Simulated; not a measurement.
# C2H5GeN: a few dozen steps of dynamics

What does C2H5GeN do in its first 20 fs with a Langevin thermostat, with the temperature set to 1500 K?

Method: r2SCAN/6-31G* with D3(BJ) with three-body dispersion; program: unnamed code, Gaussian basis.

**1. Structure used throughout**

An earlier PBE0-D4 in a triple-zeta def2 set relaxation fixed the geometry.

9 atoms, charge 0, spin multiplicity 1.

Atoms are counted from 1 here; the program's logs count them from 0.

Bond lengths: N1–C2 1.339 Å, N1–H5 1.009 Å, N1–H6 1.009 Å, C2–C3 1.211 Å, C3–Ge4 1.883 Å, Ge4–H7 1.537 Å, Ge4–H8 1.537 Å, Ge4–H9 1.536 Å. Angles: C2–N1–H5 115.7°, C2–N1–H6 115.7°, H5–N1–H6 112.9°, N1–C2–C3 177.5°, C2–C3–Ge4 179.7°, C3–Ge4–H7 109.7°, C3–Ge4–H8 110.5°, C3–Ge4–H9 108.8°, H7–Ge4–H8 109.1°, H7–Ge4–H9 109.5°, H8–Ge4–H9 109.3°.

**2. Dynamics**

The input, in.yaml:

```yaml
crystal:
  periodic: [false, false, false]
  atoms:
    - {symbol: N, position_ang: [0.628184, 2.128303, -1.094741]}
    - {symbol: C, position_ang: [0.294948, 0.972876, -0.506393]}
    - {symbol: C, position_ang: [0.044498, -0.080391, 0.035898]}
    - {symbol: Ge, position_ang: [-0.338836, -1.715996, 0.887467]}
    - {symbol: H, position_ang: [0.481211, 2.169447, -2.091777]}
    - {symbol: H, position_ang: [0.324851, 2.964492, -0.619170]}
    - {symbol: H, position_ang: [-1.360781, -2.505407, 0.054482]}
    - {symbol: H, position_ang: [0.940142, -2.554523, 1.040483]}
    - {symbol: H, position_ang: [-0.925616, -1.425102, 2.276651]}
basis:
  gaussian: {orbitals: "6-31G*"}
magnetization: {spin_polarized: true, initial_magnetization: 0}
hamiltonian: {xc: {name: r2SCAN}, dispersion: d3bjatm}
md: {timestep: 1 fs, n_steps: 20, ensemble: nvt_langevin, temperature: 1500, initial_velocities: maxwell_boltzmann, friction: 0.01, seed: 164}
```

Command:

```sh
$ dft run in.yaml --threads 2 --pin off --events-out ev --progress --plain --max-ram 4352MiB
```

The program printed (excerpt; [...] marks lines left out):

```text
Functional definition: r2SCAN
  name "r2SCAN"
  cite "Furness, Kaplan, Ning, Perdew & Sun, J. Phys. Chem. Lett. 11, 8208 (2020) doi:10.1021/acs.jpclett.0c02405"
  cite "Furness, Kaplan, Ning, Perdew & Sun, J. Phys. Chem. Lett. 11, 9248 (2020) doi:10.1021/acs.jpclett.0c03077"
  parent r2scan
[...]
1089 factors; their error is unknown
[...]
mean field -60151.01649989 eV, -2210.5090845476 hartree, gradient 3.3e-5 eV, S^2 0.000000; 0 other end points of the search recorded, 0 dependent functions left out
[...]
reference -60151.01651305 eV, -2210.5090850312 hartree; 28, 28 occupied and 62, 62 virtual orbitals, 1089 factors
md step     0: t =     0.00 fs  T =  1333.3 K  F+E_penalty+E_count = -60151.06004878 eV  E_kin = 1.551120 eV  (32 SCF iters)
[...]
md step     5: t =     5.00 fs  T =   804.3 K  F+E_penalty+E_count = -60150.38194035 eV  E_kin = 0.935623 eV  (37 SCF iters, 3 dispersion substeps)
[...]
md step    10: t =    10.00 fs  T =   598.6 K  F+E_penalty+E_count = -60150.26138619 eV  E_kin = 0.696355 eV  (37 SCF iters, 3 dispersion substeps)
[...]
md step    15: t =    15.00 fs  T =   898.3 K  F+E_penalty+E_count = -60150.43298387 eV  E_kin = 1.045064 eV  (38 SCF iters, 3 dispersion substeps)
[...]
md step    19: t =    19.00 fs  T =   749.8 K  F+E_penalty+E_count = -60150.04874729 eV  E_kin = 0.872217 eV  (36 SCF iters, 3 dispersion substeps)
[...]
md step    20: t =    20.00 fs  T =   938.5 K  F+E_penalty+E_count = -60150.23385050 eV  E_kin = 1.091809 eV  (34 SCF iters, 3 dispersion substeps)
Total energy: -60150.23386385 eV, -2210.4803232036 hartree
Atom 0 at     0.616974     2.101032    -1.130362 Å, force    -0.437369     1.709440    -0.754936 eV/Å
Atom 1 at     0.355583     0.906923    -0.646922 Å, force    -1.909607    -5.311441     2.551636 eV/Å
Atom 2 at    -0.094858    -0.105950    -0.032255 Å, force     1.758149     2.601376    -1.477114 eV/Å
Atom 3 at    -0.282420    -1.718266     0.913289 Å, force     1.838672    -0.117402    -3.748739 eV/Å
Atom 4 at     0.115333     2.253724    -2.019881 Å, force     0.473421     0.112448     0.282807 eV/Å
Atom 5 at     0.194295     2.694487    -0.417998 Å, force     0.320152     0.932430    -0.327584 eV/Å
Atom 6 at    -1.080154    -2.622245     0.032287 Å, force    -0.502773    -0.576592    -0.602914 eV/Å
Atom 7 at     0.950615    -2.502682     1.236997 Å, force     0.899014    -0.127701     0.095736 eV/Å
Atom 8 at    -1.003787    -1.584616     2.050549 Å, force    -2.439658     0.777442     3.981109 eV/Å
Dipole moment:    -0.211027     0.452960    -0.094696 e Å
```

It took 1.9 min on 2 threads of Arm Neoverse V1, shared host.

**3. Frames and traces**

Step by step, with energies from the first frame:

```tsv
time (fs)	T (K)	potential (meV)	Ge4–H9 (Å)
0.0	1333	0.0	1.536
1.0	1264	174.9	1.465
2.0	927	591.5	1.404
3.0	610	915.1	1.371
4.0	596	926.9	1.376
5.0	804	678.1	1.415
6.0	1045	428.8	1.479
7.0	1034	488.5	1.558
8.0	779	769.6	1.643
9.0	714	784.6	1.716
10.0	599	798.7	1.770
11.0	487	961.4	1.802
12.0	339	1104.7	1.808
13.0	425	1081.1	1.789
14.0	669	891.1	1.749
15.0	898	627.1	1.692
16.0	1118	452.0	1.615
17.0	1011	656.3	1.522
18.0	633	1055.2	1.434
19.0	750	1011.3	1.372
20.0	939	826.2	1.353
```

Positions (Å) and forces (eV/Å) at 20.0 fs:

```xyz
9

N     0.617    2.101   -1.130   -0.437    1.709   -0.755
C     0.356    0.907   -0.647   -1.910   -5.311    2.552
C    -0.095   -0.106   -0.032    1.758    2.601   -1.477
Ge   -0.282   -1.718    0.913    1.839   -0.117   -3.749
H     0.115    2.254   -2.020    0.473    0.112    0.283
H     0.194    2.694   -0.418    0.320    0.932   -0.328
H    -1.080   -2.622    0.032   -0.503   -0.577   -0.603
H     0.951   -2.503    1.237    0.899   -0.128    0.096
H    -1.004   -1.585    2.051   -2.440    0.777    3.981
```

**4. What came out**

```
                         quantity                           value
                           length              20 steps of 1.0 fs
temperature, first and last frame                     1333, 939 K
         temperature, second half  mean 715 K, from 339 to 1118 K
           swing of the potential                        1105 meV
                  range of Ge4–H9                1.353 to 1.808 Å
```

What this shows: The temperature starts at 1333 K and ranges from 339 to 1333 K; in so small a system it swings widely. The first value differs from the one set because the log counts other degrees of freedom than the draw of velocities did. Ge4–H9 swings most, by 0.45 Å; no bond breaks. A run of 20 fs gives no averages.
